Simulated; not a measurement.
# Si7Ge: La on a Si site, part 2 of 3

What does La on a Si site do to the electrons of Si7Ge (P-43m host)? The defect is relaxed in a supercell and its densities are compared with the perfect crystal's.

DFT PBE, scalar-relativistic, plane waves, PAW. Earlier steps stand in the parts before.

## (4) The neutral defect

input.yaml

```yaml
crystal:
  lattice:
    - [10.93079, 0.0, 0.0]
    - [0.0, 10.93079, 0.0]
    - [0.0, 0.0, 10.93079]
  atoms:
    - { symbol: La, position: [0.176913709, 0.2008931358, 0.1297129991], spin: -0.05 }
    - { symbol: Si, position: [0.1248460709, 0.1236028637, 0.6274150177] }
    - { symbol: Si, position: [0.1255738441, 0.6263635354, 0.126537475] }
    - { symbol: Si, position: [0.1254834736, 0.6275635631, 0.6279558922] }
    - { symbol: Si, position: [0.6267381542, 0.1242143909, 0.1271353767] }
    - { symbol: Si, position: [0.6227524174, 0.1259700037, 0.629016165] }
    - { symbol: Si, position: [0.6346275795, 0.6332597304, 0.129400917] }
    - { symbol: Si, position: [0.6244435764, 0.6235436316, 0.6268560698] }
    - { symbol: Si, position: [-0.0327089053, 0.2633154278, 0.275156563], spin: -0.06 }
    - { symbol: Si, position: [-0.0052764311, 0.2448687676, 0.7500907873] }
    - { symbol: Si, position: [-0.0026624135, 0.7488324187, 0.249350594] }
    - { symbol: Si, position: [-0.0033749863, 0.747404875, 0.7528625734] }
    - { symbol: Si, position: [0.498015162, 0.2448398286, 0.2502945729] }
    - { symbol: Si, position: [0.4925097943, 0.2464955451, 0.7559643611] }
    - { symbol: Si, position: [0.5003195778, 0.7431532787, 0.2535759131] }
    - { symbol: Si, position: [0.4972411933, 0.747297629, 0.7506785043] }
    - { symbol: Si, position: [0.3220409935, 0.3164909175, -0.072477294], spin: 0.2 }
    - { symbol: Si, position: [0.2474494564, 0.2448571221, 0.4984992547] }
    - { symbol: Si, position: [0.2486098359, 0.7479349871, -0.0011846891] }
    - { symbol: Si, position: [0.2494133659, 0.7468820288, 0.5011121856] }
    - { symbol: Si, position: [0.7482519896, 0.2468391123, -0.0014086005] }
    - { symbol: Si, position: [0.7465154459, 0.2480024468, 0.5042139953] }
    - { symbol: Si, position: [0.7562052577, 0.7544299274, 0.0008442491] }
    - { symbol: Si, position: [0.7479689341, 0.7478176129, 0.5013222273] }
    - { symbol: Si, position: [0.2508505089, -0.0194132951, 0.2503473799], spin: 0.2 }
    - { symbol: Si, position: [0.2447293814, -0.0073512788, 0.7498071212] }
    - { symbol: Si, position: [0.2449537116, 0.4953548371, 0.247316364] }
    - { symbol: Si, position: [0.2451672539, 0.4949722071, 0.7487952428] }
    - { symbol: Si, position: [0.7472541794, -0.0058762358, 0.2487625332] }
    - { symbol: Si, position: [0.7448055876, -0.0038449982, 0.7489633971] }
    - { symbol: Si, position: [0.7458957648, 0.4981437342, 0.2502031985] }
    - { symbol: Si, position: [0.7476116792, 0.4957866554, 0.7497311347] }
    - { symbol: Si, position: [0.3675227179, 0.1192531058, 0.3693559776] }
    - { symbol: Si, position: [0.3690892709, 0.1135324206, 0.8763072696] }
    - { symbol: Si, position: [0.3704128795, 0.6192161295, 0.3738575754] }
    - { symbol: Si, position: [0.3691237979, 0.6224028009, 0.8711266671] }
    - { symbol: Si, position: [0.863535681, 0.1162859397, 0.3816452124] }
    - { symbol: Si, position: [0.8700156428, 0.1210617044, 0.8729004478] }
    - { symbol: Si, position: [0.8696378735, 0.6247092504, 0.371348779] }
    - { symbol: Si, position: [0.8702605509, 0.6223713817, 0.8731821589] }
    - { symbol: Si, position: [0.3865520673, 0.3825683209, 0.1254260511] }
    - { symbol: Si, position: [0.3701819085, 0.368303947, 0.6265832402] }
    - { symbol: Si, position: [0.3765722274, 0.8628491659, 0.1275381908] }
    - { symbol: Si, position: [0.3736026072, 0.8715743224, 0.6255224906] }
    - { symbol: Si, position: [0.8682318872, 0.3727449779, 0.1250570614] }
    - { symbol: Si, position: [0.8739457927, 0.3724394776, 0.6257086775] }
    - { symbol: Si, position: [0.8815594618, 0.8800103936, 0.1228952211] }
    - { symbol: Si, position: [0.8714450197, 0.8698022089, 0.6285808795] }
    - { symbol: Si, position: [0.1223515878, 0.3710726675, 0.3763471266] }
    - { symbol: Si, position: [0.1204108428, 0.3694744435, 0.8728209939] }
    - { symbol: Si, position: [0.124271554, 0.8665338503, 0.3763690479] }
    - { symbol: Si, position: [0.1212364657, 0.8724534301, 0.8773980247] }
    - { symbol: Si, position: [0.6242724574, 0.3691190298, 0.3741783835] }
    - { symbol: Si, position: [0.6241360308, 0.3708871683, 0.8742706653] }
    - { symbol: Si, position: [0.6236770761, 0.8699297519, 0.3748683232] }
    - { symbol: Si, position: [0.6250733008, 0.8691926304, 0.8739822005] }
    - { symbol: Ge, position: [0.0107698567, 0.0153763133, 0.0058526551], spin: 0.2 }
    - { symbol: Ge, position: [-0.0006849163, -0.0046401169, 0.5028801279] }
    - { symbol: Ge, position: [-0.0014753586, 0.4988193062, 0.0029599243] }
    - { symbol: Ge, position: [-0.0021226905, 0.5044087875, 0.5014496721] }
    - { symbol: Ge, position: [0.5001690934, -0.0058925757, 0.0047752282] }
    - { symbol: Ge, position: [0.4991937822, 0.0008466499, 0.5004596432] }
    - { symbol: Ge, position: [0.5096989489, 0.5117164504, -0.0016359757] }
    - { symbol: Ge, position: [0.497637186, 0.495518694, 0.5013169263] }
magnetization:
  spin_polarized: true
basis:
  ecutwfc: 420
  fft_grid_basis: typed
kpoints:
  mp_grid: { grid: [1, 1, 1] }
hamiltonian:
  xc: pbe
  pseudopotentials: { kind: paw }
scf:
  occupations: { method: gaussian, width: 0.05 }
output:
  forces: true
  stress: false
  eigenvalues: true
  bader: true
  write_density: true
  volumetric_format: npy
  populations: true
```

The run is started by

```console
$ dft run input.yaml --threads 8 --pin off --max-ram 16384MiB --backend cpu --events-out ev --progress --plain --runs-dir out
```

Standard output:

```text
Warning: where an SCF of this run starts from atoms to list the orders of its open shells, La (site 0, from 0) starts with -0.13 μB on its 4f shell, in the place of the -0.05 μB that the deck gives it: an open f shell starts with all that it can hold by Hund's first rule. To start from spheres of the given moment, type scf.initial_density.shell_occupations: []
Warning: RAYON_NUM_THREADS=8 ignored (pool sized by the plan → 8); use --threads N
La: projections on atomic orbitals take those of the free atom [Kr 4d10] 4f0 5s2 5p6 5d1 6s2, of charge +0.00 (hamiltonian.pseudopotentials.projection_atoms); the dataset's partial waves leave at most 1.9e-5 of an orbital's norm unspanned inside its sphere
Engine: dft, aarch64-unknown-linux-gnu
Pseudopotentials: kind: paw
Pseudopotential: La, paw, valence charge 11, recommended cutoff 420 eV (normal), La.paw
Pseudopotential: Si, paw, valence charge 4, recommended cutoff 420 eV (normal), Si.paw
Pseudopotential: Ge, paw, valence charge 14, recommended cutoff 420 eV (normal), Ge.paw
Functional definition: PBE
  parameter kappa = 0.804
  parameter beta = 0.06672455060314922
  exchange = pbe_x(kappa = kappa, mu = beta*pi^2/3)
  correlation = pbe_c(beta = beta)
Crystal: 64 atoms, lattice volume = 1306.035 Å³
Basis set: ecut = 420 eV, 25533 PW (Γ), exchange–correlation on 150×150×150 points (8 copies of the dense FFT grid, shifted against one another)
Bands: 236, of which v1, the nominal top of the filled ones, is band 172 counted from 1 (171 counted from 0)
Symmetry: 1 space group operations
Space group: P1 (ITA 1), of the structure as read, at distance tolerance 1.1e-4 Å
Magnetic group: BNS 1.1 (UNI 1), of the structure as read, at distance tolerance 1.1e-4 Å
k-points: 1
Non-local potential: La, projectors of the file, l = 0: 3, l = 1: 2, l = 2: 2, l = 3: 3
Non-local potential: Si, projectors of the file, l = 0: 2, l = 1: 2, l = 2: 2
Non-local potential: Ge, projectors of the file, l = 0: 2, l = 1: 2, l = 2: 3, l = 3: 1
PAW form: soft (Blöchl's): semilocal exchange-correlation on the pseudo side does not see the compensation charge
PAW one-centre angular grid: La, 590 points (default); XC on 64 Gauss nodes
PAW one-centre angular grid: Si, 110 points (default); XC on 64 Gauss nodes
PAW one-centre angular grid: Ge, 590 points (default); XC on 64 Gauss nodes
Initial density: superposition of atomic densities (chi_scale 0.1, normalization cell, long waves kept (reshape's long-wave potential 0.18 eV rms))
Starting moments: Σ|m| = 0.71 μB on 5 of 64 sites
Initial wavefunctions: pseudopotential atomic-orbital guess
Functional: x = pbe(κ = 0.804, μ = 0.2195149727645171), c = pbe(β = 0.06672455060314922)
SCF iter   1: F=—  HF=-75581.106501 eV  |F-HF|=—  |Δ(HF+E_count)|=         —  Δρ=1.03e-1 (↑9.18e-2 ↓1.03e-1)  dr2=1.08e3  dr2_m=4.27e-1  M=-0.734 μB ∫|m|=0.961 μB  β_m=0.30  ethr=3.10e-3  ⟨swp⟩=6.0  Hψ=2018  notcnv=0  defer=74
Mixer restart at iter 1: flushing history
preconditioner: auto → Kerker (q_TF=auto, 2.183 Å⁻¹)  [metal: Δε(μ)=0.027 eV  Ē_g=7.369 eV  σ=0.050 eV  W_gap=0.30  n_scr=250 (ndim 8)  ℏωp=16.4 eV  f_vac=0.000  D(μ)=41.60/eV (n_scr^D=304)]
spin=Collinear: Kerker preconditioning applied to the charge; magnetization (m = ρ↑ − ρ↓) channel mixes plain (no charge-response kernel on spin).
SCF iter   2: F=—  HF=-75593.698020 eV  |F-HF|=—  |Δ(HF+E_count)|=    1.26e1  Δρ=3.45e-2 (↑2.98e-2 ↓3.45e-2)  dr2=6.24e1  dr2_m=1.05e-1  M=0.031 μB ∫|m|=0.116 μB  β_m=0.27  ethr=3.10e-3  ⟨swp⟩=4.0  Hψ=1481  notcnv=0  defer=98
[... 38 lines left out ...]
SCF iter  39: F=-75571.151223 eV  HF=-75571.151223 eV  |F-HF|=5.68e-9  |Δ(HF+E_count)|=   9.38e-6  Δρ=3.70e-7 (↑3.70e-7 ↓2.74e-7)  dr2=1.08e-8  dr2_m=3.68e-10  M=-0.883 μB ∫|m|=1.050 μB  β_m=0.93  ethr=2.19e-11  ⟨swp⟩=9.0  Hψ=1532  notcnv=0  defer=114
[... 119 lines left out ...]
    19     Si      3.9559    -0.0100
    20     Si      3.9536    -0.0031
    21     Si      3.9531    -0.0108
    22     Si      3.9524    -0.0008
    23     Si      3.9557    -0.0033
    24     Si      4.0785    -0.0180
    25     Si      3.9538    -0.0082
    26     Si      3.9633    -0.0145
    27     Si      3.9383    -0.0091
    28     Si      3.9559    -0.0081
    29     Si      3.9727    -0.0015
    30     Si      3.9452    -0.0262
    31     Si      3.9549    -0.0034
    32     Si      3.9706    -0.0024
    33     Si      3.9756    -0.0138
    34     Si      3.9289    -0.0026
    35     Si      3.9475    -0.0040
    36     Si      3.9212    -0.0018
    37     Si      3.9603    -0.0039
    38     Si      3.9452    -0.0048
    39     Si      3.9371    -0.0043
    40     Si      3.9468    -0.0166
    41     Si      3.9374    -0.0098
    42     Si      3.9294    -0.0109
    43     Si      3.9350    -0.0101
    44     Si      3.9343    -0.0117
    45     Si      3.9396    -0.0066
    46     Si      3.9349    -0.0053
    47     Si      3.9352    -0.0107
    48     Si      3.9558    -0.0192
    49     Si      3.9723    -0.0102
    50     Si      3.9248    -0.0072
    51     Si      3.9440    -0.0167
    52     Si      3.9320    -0.0105
    53     Si      3.9412    -0.0164
    54     Si      3.9371    -0.0158
    55     Si      3.9350    -0.0173
    56     Ge     14.1570    -0.0114
    57     Ge     14.0558    -0.0090
    58     Ge     14.0661    -0.0157
    59     Ge     14.0278    -0.0310
    60     Ge     14.0635    -0.0061
    61     Ge     14.0413    -0.0086
    62     Ge     14.0449    -0.0067
    63     Ge     14.0507    -0.0054
  spilling = 0.006869 (of n_electrons = 343.000000)
--- Bader charges: 64 sites ---
  site symbol  charge [e]  shift [e]    m [muB]
     0     La      1.3388     0.0000    -0.0948
     1     Si      0.0713     0.0020    -0.0030
     2     Si      0.0721     0.0022    -0.0019
     3     Si      0.0285     0.0051    -0.0156
     4     Si      0.0724     0.0017    -0.0037
     5     Si      0.0495     0.0024    -0.0216
     6     Si      0.0195     0.0072    -0.0169
     7     Si      0.0586     0.0029    -0.0055
     8     Si     -0.4239     0.0189    -0.1562
     9     Si      0.0394     0.0025    -0.0052
    10     Si      0.0249     0.0026    -0.0054
    11     Si      0.0208     0.0035    -0.0122
    12     Si     -0.0261     0.0010    -0.0041
    13     Si      0.0379     0.0012    -0.0089
    14     Si      0.0354     0.0051    -0.0116
    15     Si      0.0275     0.0030    -0.0036
    16     Si     -0.1405     0.0039    -0.0233
    17     Si      0.0179     0.0024    -0.0078
    18     Si      0.0392     0.0040    -0.0078
    19     Si      0.0416     0.0042    -0.0106
    20     Si      0.0428     0.0045    -0.0053
    21     Si      0.0322     0.0027    -0.0137
    22     Si      0.0380     0.0038    -0.0038
    23     Si      0.0249     0.0019    -0.0061
    24     Si     -0.2088     0.0058    -0.0235
    25     Si      0.0482     0.0032    -0.0089
    26     Si     -0.0609     0.0031    -0.0126
    27     Si      0.0696     0.0040    -0.0089
    28     Si      0.0323     0.0035    -0.0078
    29     Si      0.0146     0.0032    -0.0051
    30     Si      0.0432     0.0039    -0.0275
    31     Si      0.0378     0.0041    -0.0050
    32     Si     -0.0575     0.0026    -0.0063
    33     Si     -0.0932     0.0036    -0.0153
    34     Si      0.0766     0.0016    -0.0061
    35     Si      0.0571     0.0037    -0.0055
    36     Si      0.1493     0.0061    -0.0101
    37     Si      0.0783     0.0052    -0.0056
    38     Si      0.0650     0.0031    -0.0058
    39     Si      0.0456     0.0049    -0.0061
    40     Si     -0.1625     0.0046    -0.0162
    41     Si      0.0862     0.0008    -0.0078
    42     Si      0.0838     0.0025    -0.0093
    43     Si      0.0757     0.0013    -0.0081
    44     Si      0.0604     0.0017    -0.0194
    45     Si      0.0714     0.0014    -0.0057
    46     Si      0.1087     0.0056    -0.0049
    47     Si      0.0795     0.0018    -0.0083
    48     Si     -0.0711     0.0052    -0.0224
    49     Si     -0.1134     0.0032    -0.0115
    50     Si      0.0916     0.0006    -0.0066
    51     Si      0.0898     0.0052    -0.0148
    52     Si      0.0797     0.0010    -0.0077
    53     Si      0.0694     0.0027    -0.0116
    54     Si      0.0723     0.0019    -0.0120
    55     Si      0.0657     0.0027    -0.0121
    56     Ge     -0.3504     0.0037    -0.0146
    57     Ge     -0.3274     0.0002    -0.0084
    58     Ge     -0.3307     0.0003    -0.0134
    59     Ge     -0.2927     0.0003    -0.0315
    60     Ge     -0.3243     0.0003    -0.0071
    61     Ge     -0.3037     0.0006    -0.0094
    62     Ge     -0.2870     0.0002    -0.0062
    63     Ge     -0.3110     0.0008    -0.0058
  estimated error of the sums over rays = 8.7e-4 e
```

Wall time 5 min (8 threads of Arm Neoverse N1, shared host); peak memory 2.1 GiB.

Spin density, up less down.

Spin density, up less down in a lattice plane of the grid's cell (edges 10.93 and 10.93 Å, at 0.123 of the third edge), which holds La and Si.

Ten even steps from '0' (-15.97 × 10⁻³ e/Å³) to '9' (1.74 × 10⁻³ e/Å³):
```
899999877898889988777898
899999888887889988878888
999999998877899888889888
988998887778988899998888
888898888889877898888889
888898888998765898888889
988899999988867887788899
999999998899889887899988
889999888899998889988988
889998877899988998767898
889998887899999987424898
999999999888899887535888
988988887778899888888899
867987777678999999987899
546867888889888998877898
658625368998888898888997
888354047888888888888998
998678678889999898899999
988889888899899999999999
889999888898889998888998
```
Columns run along the first of these edges and rows up along the second, over one cell in 24 and 20 even steps from the bottom left corner. Atoms in the plane (fractional): La at (0.18, 0.20), Si at (0.13, 0.63), Si at (0.63, 0.12), Si at (0.63, 0.63), Si at (0.39, 0.38), Si at (0.38, 0.86), Si at (0.87, 0.37), Si at (0.88, 0.88).

What does the spin density show?

The supercell carries 0.9 μB. The unpaired spin is partly localised: about 30 % lies on the atoms within 3.2 Å of the site, which are under 10 % of all atoms; the largest shares are on one Si atom 2.8 Å from the site (15 %) and one La atom 1.0 Å from the site (10 %).

Density of the defect cell less that of the perfect one in a lattice plane of the grid's cell (edges 10.93 and 10.93 Å, at 0.123 of the third edge), which holds La and Si.

Ten even steps from ' ' (-0.28 e/Å³) to '@' (1.46 e/Å³):
```
................................................
................................................
................................................
................................................
................................................
................................................
................................................
............................::..................
................................................
................................................
......................::........................
....................  ..........................
................................................
......--==--::..................................
....--%%@@@@++::................................
..  --%%##%%%%::................................
..  ::%%@@%%++::................................
      ::::::....................................
....        ....................................
................................................
```
Columns run along the first of these edges and rows up along the second, over one cell in 24 and 20 even steps from the bottom left corner. Atoms in the plane (fractional): La at (0.18, 0.20), Si at (0.13, 0.63), Si at (0.63, 0.12), Si at (0.63, 0.63), Si at (0.39, 0.38), Si at (0.38, 0.86), Si at (0.87, 0.37), Si at (0.88, 0.88).

[end of part 2 of 3]
